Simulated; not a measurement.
Debugging a convergence test of the plane-wave cutoff of EuGaSi, space group P-6m2 (Python API).

`run_ecut.py`:
```python
"""Convergence of EuGaSi with the plane-wave cutoff."""

import dft as az

eugasi = (
    az.Lattice.from_parameters(4.147024, 4.147024, 4.485695, alpha=90.0, beta=90.0, gamma=120.0)
    .atom("Eu", (0.0, 0.0, 0.0))
    .atom("Ga", (1 / 3, 2 / 3, 0.5))
    .atom("Si", (2 / 3, 1 / 3, 0.5))
    .moments(Eu=7)
)

calculation = (
    eugasi.calculation()
    .occupations("Fermi-Dirac", width=0.1)
    .spin(az.SpinTreatment.COLLINEAR)
    .functional("r2scan")
    .kpoints(8, 8, 7, center="gamma")
)

rows = []
for value in [250, 350, 450, 550]:
    r = calculation.basis(value).run(threads=1, pin="off").report
    rows.append((value, r["energy_ev"] / len(r["lattice"]["sites"]), r["n_iterations"], r["magnetization_mub"], r["n_pw"]))

print(" cutoff (eV)   F/atom (eV)    iterations  moment (muB)   plane waves")
for row in rows:
    print(f"{str(row[0]):>12s}  {row[1]:12.5f}  {row[2]:12d}  {row[3]:12.3f}  {row[4]:12d}")

# differences from the last row
for row in rows[:-1]:
    shift = 1000 * (row[1] - rows[-1][1])
    print(f"{row[0]}: {shift:+.2f} meV/atom" + ("  (within 1 meV)" if abs(shift) < 1 else ""))
```

```console
$ python run_ecut.py
DeckWarning: basis.ecutwfc = 250 eV is below the records' recommended 500 eV, and the density's cutoff is lower with it unless basis.ecutrho_ratio is high enough to keep the records' density cutoff: compare with a run at a higher cutoff
Traceback (most recent call last):
  File "run_ecut.py", line 24, in <module>
    rows.append((value, r["energy_ev"] / len(r["lattice"]["sites"]), r["n_iterations"], r["magnetization_mub"], r["n_pw"]))
                        ~^^^^^^^^^^^^^
KeyError: 'energy_ev'
$ echo $?
1
```
(Warnings from the package without file and line.)

Find the fault and give the corrected script.

The fault: the report has no such key (the free energy stands under free_energy_ev). Mended:

```diff
--- before
+++ after
@@ -23,3 +23,3 @@
     r = calculation.basis(value).run(threads=1, pin="off").report
-    rows.append((value, r["energy_ev"] / len(r["lattice"]["sites"]), r["n_iterations"], r["magnetization_mub"], r["n_pw"]))
+    rows.append((value, r["free_energy_ev"] / len(r["lattice"]["sites"]), r["n_iterations"], r["magnetization_mub"], r["n_pw"]))
```

With that change:

`python run_ecut.py` gives:
```text
DeckWarning: basis.ecutwfc = 250 eV is below the records' recommended 500 eV, and the density's cutoff is lower with it unless basis.ecutrho_ratio is high enough to keep the records' density cutoff: compare with a run at a higher cutoff
DeckWarning: basis.ecutwfc = 350 eV is below the records' recommended 500 eV, and the density's cutoff is lower with it unless basis.ecutrho_ratio is high enough to keep the records' density cutoff: compare with a run at a higher cutoff
DeckWarning: basis.ecutwfc = 450 eV is below the records' recommended 500 eV, and the density's cutoff is lower with it unless basis.ecutrho_ratio is high enough to keep the records' density cutoff: compare with a run at a higher cutoff
 cutoff (eV)   F/atom (eV)    iterations  moment (muB)   plane waves
         250   -4402.86992            18         7.091           575
         350   -4403.82610            18         7.051           985
         450   -4403.83489            18         7.051          1473
         550   -4403.83766            19         7.052          1931
250: +967.74 meV/atom
350: +11.56 meV/atom
450: +2.77 meV/atom
```
(Warnings from the package without file and line.)

Open f shells: without a Hubbard U, without spin-orbit coupling; the state reached hangs on the start and needn't be the lowest. For a metal this k-point mesh is coarse: on a finer one energies can move by several to tens of meV an atom and pressures by half a GPa or more, differences at one mesh by less. r2SCAN tends to overestimate the moments of itinerant magnets. The structure comes from a database of computed cells and needn't be a stable or known phase. Shifts are counted from the last row, which is itself no proven limit. Run time: 5.6 min on 1 thread of Arm Neoverse N1, with other jobs on the host, peak memory 0.66 GiB.
